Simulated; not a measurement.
# ZrO2: response to strain

ZrO2 is deformed so: equal xy, yz and zx engineering shear strains of +3 %. What stress and forces result, by LAPW, PAW and all-electron datasets made for the crystal?

Method: DFT PBE, scalar-relativistic.

## Step 1: The system as given

It takes space group P4_2/nmc (No. 137, tetragonal). Conventional cell: a = 3.596 Å, b = 3.596 Å, c = 5.177 Å, α = 90.00°, β = 90.00°, γ = 90.00°. Around Zr (site symmetry -4m2) lie 8 O at 2.08 to 2.37 Å. Around O (site symmetry 2mm) lie 4 Zr at 2.08 to 2.37 Å.

Coordinates:

```
Zr O
1.0
     3.59610    0.00000    0.00000
     0.00000    3.59610    0.00000
     0.00000    0.00000    5.17700
Zr O
2 4
Direct
  0.00000 0.00000 0.00000
  0.50000 0.50000 0.50000
  0.00000 0.50000 0.20300
  0.00000 0.50000 0.70300
  0.50000 0.00000 0.29700
  0.50000 0.00000 0.79700
```

Atoms are numbered in the order of the input: Zr1, Zr2, O3, O4, O5, O6.

## Step 2: The deformed structure

Space group P4_2/nmc before, C2/c after.

## Step 3: Full-potential LAPW

input.yaml reads:

```yaml
crystal:
  lattice:
    - [3.5961, 0.0539415, 0.0539415]
    - [0.0539415, 3.5961, 0.0539415]
    - [0.077655, 0.077655, 5.177]
  atoms:
    - { symbol: Zr, position: [0.0, 0.0, 0.0] }
    - { symbol: Zr, position: [0.5, 0.5, 0.5] }
    - { symbol: O, position: [0.0, 0.5, 0.203] }
    - { symbol: O, position: [0.0, 0.5, 0.703] }
    - { symbol: O, position: [0.5, 0.0, 0.297] }
    - { symbol: O, position: [0.5, 0.0, 0.797] }
kpoints:
  mp_grid: { grid: [6, 6, 4] }
  band_path:
    path:
      - [0.0, 0.0, 0.0]
      - [0.4857550193, -0.4857550193, 0.0]
      - [-0.4857550193, -0.5142449807, 0.0]
      - [-0.5, -0.5, 0.0]
      - [0.0, 0.0, 0.0]
      - [-0.5, -0.5, -0.5]
      - [-0.475860027, -0.524139973, -0.5]
      - [0.475860027, -0.475860027, -0.5]
      - [0.0, 0.0, -0.5]
    npoints: 5
scf:
  occupations: { method: fermi_dirac, width: 0.01 }
hamiltonian:
  xc: pbe
  pseudopotentials: { kind: all_electron, lapw: { basis_error: 0.0005 } }
output:
  forces: true
  stress: true
  eigenvalues: true
```

Run with:

```
$ dft run input.yaml --threads 2 --pin off --max-ram 6144MiB --backend cpu --events-out ev --progress --plain --runs-dir out
```

Output (excerpt; [...] marks lines left out):

```text
LAPW: plane waves up to 10.103 Å⁻¹, error target 5.0e-4 eV per atom; small_component_spin mean_spin; O in spheres of 0.968 Å, 8 of its electrons in bands, Dirac shells []; Zr in spheres of 1.088 Å, 30 of its electrons in bands, Dirac shells []
[...]
Pseudopotentials: kind: all_electron
Pseudopotential: Zr, LAPW, valence charge 30, Koelling and Harmon's equation, gaussian nucleus
Pseudopotential: O, LAPW, valence charge 8, Koelling and Harmon's equation, gaussian nucleus
Functional definition: PBE
[...]
Crystal: 6 atoms, lattice volume = 66.904 Å³
Basis set: ecut = 388.89957178080317 eV, 1163 PW (Γ), exchange–correlation at level 2
Bands: 56, of which v1, the nominal top of the filled ones, is band 46 counted from 1 (45 counted from 0)
Symmetry: 4 space group operations
Space group: C2/c (ITA 15), of the structure as read, at distance tolerance 4.1e-5 Å
k-points: 47 of 144
[...]
SCF iter   1: F=—  HF=-204066.402513 eV  |F-HF|=—  |Δ(HF+E_count)|=         —  Δρ=1.41e-1  dr2=1.54e1  ethr=1.67e-2  ⟨swp⟩=2.0  Hψ=16643  notcnv=0
[...]
the basis was enlarged: its passes take 565.1 KiB over the memory plan, 2 of 2 planned eigensolver slots
[...]
SCF iter  10: F=-204058.076083 eV  HF=-204058.076083 eV  |F-HF|=3.14e-9  |Δ(HF+E_count)|=   5.61e-8  Δρ=1.27e-6  dr2=7.45e-10  ethr=1.69e-10  ⟨swp⟩=3.0  Hψ=8003  notcnv=0
[...]
NSCF: frozen V_eff on 41 k-points
SCF converged after 10 iterations
Free energy (F): -204058.076083 eV
[...]
E sigma→0 (E₀):  -204058.076083 eV
Fermi energy:    14.614446 eV
[...]
--- Forces (eV/Å), atoms counted from 1 ---
  atom   1  Zr    -0.29117196     0.29117196    -0.00000000
  atom   2  Zr     0.29117196    -0.29117196     0.00000000
  atom   3  O      0.10056792    -0.27131283    -0.04821458
  atom   4  O     -0.27131283     0.10056792    -0.04821458
  atom   5  O     -0.10056792     0.27131283     0.04821458
  atom   6  O      0.27131283    -0.10056792     0.04821458
[...]
--- Stress (GPa, compression-positive) ---
        5.460109      -5.046534      -2.626371
       -5.046534       5.460109      -2.626371
       -2.626371      -2.626371       6.403169
  P = ⅓ Tr σ = 5.7745 GPa (57.745 kbar)
--- Band table (eV; the first three rows and the last of 47) ---
[...]
```

It took 29 s on 2 threads of Intel Xeon 6975P-C (Granite Rapids), shared host; peak memory 0.75 GiB.


## Step 4: PAW on the default files

input.yaml reads:

```yaml
crystal:
  lattice:
    - [3.5961, 0.0539415, 0.0539415]
    - [0.0539415, 3.5961, 0.0539415]
    - [0.077655, 0.077655, 5.177]
  atoms:
    - { symbol: Zr, position: [0.0, 0.0, 0.0] }
    - { symbol: Zr, position: [0.5, 0.5, 0.5] }
    - { symbol: O, position: [0.0, 0.5, 0.203] }
    - { symbol: O, position: [0.0, 0.5, 0.703] }
    - { symbol: O, position: [0.5, 0.0, 0.297] }
    - { symbol: O, position: [0.5, 0.0, 0.797] }
kpoints:
  mp_grid: { grid: [6, 6, 4] }
scf:
  occupations: { method: fermi_dirac, width: 0.01 }
hamiltonian:
  xc: pbe
  pseudopotentials: { kind: paw }
output:
  forces: true
  stress: true
  eigenvalues: true
  efg: { contact_densities: true }
  write_density: true
  write_potential: true
  elf: true
  volumetric_format: npy
```

Run with:

```
$ dft run input.yaml --threads 2 --pin off --max-ram 6144MiB --backend cpu --events-out ev --progress --plain --runs-dir out
```

Output:

```text
Zr: output.efg is read without spin–orbit coupling, which moves field gradients at and beside such atoms by some per cent and up to a factor of two; PAW files take it under magnetization.noncollinear and magnetization.spin_orbit
Engine: dft
Pseudopotentials: kind: paw
Pseudopotential: Zr, paw, valence charge 12, recommended cutoff 420 eV (normal)
Pseudopotential: O, paw, valence charge 6, recommended cutoff 420 eV (normal)
[... 1 set-up line as earlier in the session ...]
  parameter kappa = 0.804
  parameter beta = 0.06672455060314922
  exchange = pbe_x(kappa = kappa, mu = beta*pi^2/3)
  correlation = pbe_c(beta = beta)
Crystal: 6 atoms, lattice volume = 66.904 Å³
Basis set: ecut = 420 eV, 1301 PW (Γ), exchange–correlation on 50×50×72 points (8 copies of the dense FFT grid, shifted against one another)
Bands: 30, of which v1, the nominal top of the filled ones, is band 24 counted from 1 (23 counted from 0)
[... 2 set-up lines as earlier in the session ...]
k-points: 47 of 144
Non-local potential: Zr, projectors of the file, l = 0: 3, l = 1: 2, l = 2: 2, l = 3: 2
Non-local potential: O, projectors of the file, l = 0: 2, l = 1: 2, l = 2: 1
PAW form: soft (Blöchl's): semilocal exchange-correlation on the pseudo side does not see the compensation charge
PAW one-centre angular grid: Zr, 590 points (default); XC on 64 Gauss nodes
PAW one-centre angular grid: O, 110 points (default); XC on 64 Gauss nodes
Initial density: superposition of atomic densities (neutral atoms: chi_scale 0, normalization atom), corrected by the library's trained network
Initial wavefunctions: pseudopotential atomic-orbital guess
Functional: x = pbe(κ = 0.804, μ = 0.2195149727645171), c = pbe(β = 0.06672455060314922)
SCF iter   1: F=—  HF=-10647.737983 eV  |F-HF|=—  |Δ(HF+E_count)|=         —  Δρ=3.28e-3  dr2=1.62e-3  ethr=1.77e-3  ⟨swp⟩=5.8  Hψ=5894  notcnv=0
preconditioner: auto → Resta (q_TF=auto, 2.581 Å⁻¹)  ε∞=4.2  [insulator: Δε(μ)=3.980 eV  Ē_g=16.756 eV  σ=0.010 eV  W_gap=1.00  n_scr=20 (ndim 8)  ℏωp=30.1 eV  f_vac=0.018  D(μ)=0.00/eV (n_scr^D=0)  ε∞_Penn≈4.2]
SCF iter   2: F=—  HF=-10647.737827 eV  |F-HF|=—  |Δ(HF+E_count)|=   1.56e-4  Δρ=1.67e-3  dr2=4.38e-4  ethr=3.37e-6  ⟨swp⟩=2.0  Hψ=3103  notcnv=0  defer=93
SCF iter   3: F=—  HF=-10647.738074 eV  |F-HF|=—  |Δ(HF+E_count)|=   2.47e-4  Δρ=2.90e-4  dr2=3.44e-5  ethr=9.12e-7  ⟨swp⟩=2.0  Hψ=2253  notcnv=0  defer=93
SCF iter   4: F=—  HF=-10647.738104 eV  |F-HF|=—  |Δ(HF+E_count)|=   3.05e-5  Δρ=8.08e-5  dr2=2.36e-6  ethr=7.16e-8  ⟨swp⟩=2.0  Hψ=2069  notcnv=0  defer=93
iter 5 did not close the SCF: its close was put off for the readings that it lacked (scf_convergence_deferred on its scf_iter line)
SCF iter   5: F=-10647.738106 eV  HF=-10647.738106 eV  |F-HF|=7.60e-8  |Δ(HF+E_count)|=   1.78e-6  Δρ=1.68e-5  dr2=8.68e-8  ethr=4.91e-9  ⟨swp⟩=2.2  Hψ=2069  notcnv=0  defer=93
SCF iter   6: F=-10647.738106 eV  HF=-10647.738106 eV  |F-HF|=8.97e-9  |Δ(HF+E_count)|=   8.58e-8  Δρ=5.52e-6  dr2=9.73e-9  ethr=1.81e-10  ⟨swp⟩=9.0  Hψ=9458  notcnv=0
SCF 1 converged in 6 iterations: F = -10647.738106 eV  dr2 = 9.73e-9
SCF converged after 6 iterations
Free energy (F): -10647.738106 eV
Harris-Foulkes:  -10647.738106 eV  (|F-HF|=8.97e-9)
Internal energy: -10647.738106 eV  (E = F + TS)
E sigma→0 (E₀):  -10647.738106 eV
Fermi energy:    13.347615 eV
--- Per-component energies (eV) ---
  E_band       = -135.580846
  E_kinetic    = 1376.985154
  E_local      = -2327.850150  (includes V_loc(G=0)·N_el)
  E_nonlocal   = 342.981323
  E_hartree    = 769.338189
  E_xc         = -624.237070
  E_vxc        = -766.079317  (∫ρ·V_xc dr)
  E_paw        = -6538.030285  (= ΣΔE_a)
  E_vpaw       = -300.305237  (= ΣTr[D̂ρ^β])
  E_aug_tail   = 0.010027  (compensation charges beyond the density's cutoff)
  E_ewald      = -3646.935295
  E_smearing   = -0.000000  (= −TS)
  E_closure    = -0.000000  (closes the sum)
  Σ components = -10647.738106   (vs F -10647.738106, Δ=0.00e0)
--- Forces (eV/Å), atoms counted from 1 ---
  atom   1  Zr    -0.29296942     0.29296942     0.00000000
  atom   2  Zr     0.29296942    -0.29296942    -0.00000000
  atom   3  O      0.10021575    -0.27291786    -0.04501258
  atom   4  O     -0.27291786     0.10021575    -0.04501258
  atom   5  O     -0.10021575     0.27291786     0.04501258
  atom   6  O      0.27291786    -0.10021575     0.04501258
  max |Σ_I F_I| component: 1.11e-16 eV/Å
--- Stress (GPa, compression-positive) ---
        5.500828      -5.043507      -2.630822
       -5.043507       5.500828      -2.630822
       -2.630822      -2.630822       6.422618
  P = ⅓ Tr σ = 5.8081 GPa (58.081 kbar)
--- PAW observables at the nuclei: V_zz in 10²¹ V/m², potentials from the cell's mean, atoms counted from 1 ---
  atom   1  Zr V_zz =    +5.940537   η = 0.6081   by run symmetry: allowed
            electrostatic potential = -5926.366833 V   contact ρ = 490527.763561 e/Å³
  atom   2  Zr V_zz =    +5.940537   η = 0.6081   by run symmetry: allowed
            electrostatic potential = -5926.366833 V   contact ρ = 490527.763561 e/Å³
  atom   3  O  V_zz =    +1.097789   η = 0.5559   by run symmetry: allowed
            electrostatic potential = -628.759083 V   contact ρ = 2156.773825 e/Å³
  atom   4  O  V_zz =    +1.097789   η = 0.5559   by run symmetry: allowed
            electrostatic potential = -628.759083 V   contact ρ = 2156.773825 e/Å³
  atom   5  O  V_zz =    +1.097789   η = 0.5559   by run symmetry: allowed
            electrostatic potential = -628.759083 V   contact ρ = 2156.773825 e/Å³
  atom   6  O  V_zz =    +1.097789   η = 0.5559   by run symmetry: allowed
            electrostatic potential = -628.759083 V   contact ρ = 2156.773825 e/Å³
--- Band table (eV; the first three rows and the last of 47) ---
  k-point 0: bands = ["-36.0865", "-36.0295", "-14.6727", "-14.1296", "-14.0878", "-13.9834", "-13.9658", "-13.9462", "-6.2733", "-5.0349", "-4.3405", "-4.0318", "6.3200", "6.6545", "6.7701", "6.8134", "8.7835", "8.9573", "9.8710", "10.1968", "10.7894", "11.1301", "11.2171", "11.3219", "15.3273", "15.8218", "16.4652", "16.6719", "17.8958", "18.3038"]
  k-point 1: bands = ["-36.0782", "-36.0379", "-14.5833", "-14.1061", "-14.0978", "-14.0674", "-13.9900", "-13.9672", "-6.0054", "-4.9033", "-4.6543", "-4.1908", "6.8270", "6.9344", "7.0030", "7.2247", "8.1945", "8.3764", "9.8723", "10.3546", "10.3769", "10.5986", "11.2097", "11.3501", "15.4914", "16.0284", "16.4701", "16.5305", "18.6023", "19.0471"]
  k-point 2: bands = ["-36.0581", "-36.0581", "-14.3530", "-14.3530", "-14.0488", "-14.0488", "-14.0171", "-14.0171", "-5.3490", "-5.3490", "-4.5635", "-4.5635", "7.3874", "7.3874", "7.6031", "7.6031", "8.1909", "8.1909", "8.6634", "8.6634", "10.7815", "10.7815", "11.3408", "11.3408", "15.9116", "15.9116", "16.4895", "16.4895", "19.6472", "19.6472"]
  k-point 46: bands = ["-36.0243", "-36.0243", "-14.4728", "-14.4728", "-14.4660", "-14.4660", "-14.1285", "-14.1285", "-4.5528", "-4.5528", "-4.4345", "-4.4345", "7.0788", "7.0788", "7.3969", "7.3969", "9.4627", "9.4627", "9.5109", "9.5109", "9.9749", "9.9749", "11.3144", "11.3144", "16.4975", "16.4975", "16.9234", "16.9234", "17.7421", "17.7421"]
```

It took 2.7 s on 2 threads of Intel Xeon 6975P-C (Granite Rapids), shared host; peak memory 0.48 GiB.

This run gives: pressure 5.81 GPa; gap on the k mesh 3.98 eV; largest force 0.414 eV/Å; Vzz Zr1 5.94 (η = 0.61), O3 1.10 (η = 0.56) (10²¹ V/m²).

The fields are shown in the conventional cell of this run's space group, carried over from its grid by interpolation.

Density in a lattice plane of the grid's cell (edges 5.16 and 5.18 Å, at 0.250 of the third edge), which holds O.

Ten even steps from '0' (0.13 e/Å³) to '9' (7.19 e/Å³):
```
000000000000000000100000
000000000000000012331000
000000100000000136764100
000013332000000258985200
000136874100000147863100
000258985200000023331000
000146763100000000100000
000013321000000000000000
000000100000000000000000
000000000000000000000000
000000000000000000100000
000000000000000012331000
000000100000000136764100
000013332000000258985200
000136874100000147863100
000258985200000023331000
000146763100000000100000
000013321000000000000000
000000100000000000000000
000000000000000000000000
```
Columns run along the first of these edges and rows up along the second, over one cell in 24 and 20 even steps from the bottom left corner. Atoms in the plane (fractional): O at (0.75, 0.80), O at (0.75, 0.30), O at (0.25, 0.70), O at (0.25, 0.20).

ELF in the same plane.

Ten even steps from '0' (0.05) to '9' (0.82):
```
000000000000001468887420
000123443100014799999851
001579998520026998789973
014899999851027996469973
027998679972027997689972
037996469972015899999841
037998789962002589997510
015899999741000134432100
002478886410000000000000
000123321000000012332100
000000000000001468887420
000123443100014799999851
001579998520026998789973
014899999851027996469973
027998679972027997689972
037996469972015899999841
037998789962002589997510
015899999741000134432100
002478886410000000000000
000123321000000012332100
```
Columns run along the first of these edges and rows up along the second, over one cell in 24 and 20 even steps from the bottom left corner. Atoms in the plane (fractional): O at (0.75, 0.80), O at (0.75, 0.30), O at (0.25, 0.70), O at (0.25, 0.20).

Both are smooth fields of the valence electrons: close to the nuclei they are not physical.

The highest ELF values outside the cores: 0.84 in the shell around O, 0.6 Å from O.

[end of part 1 of 2]
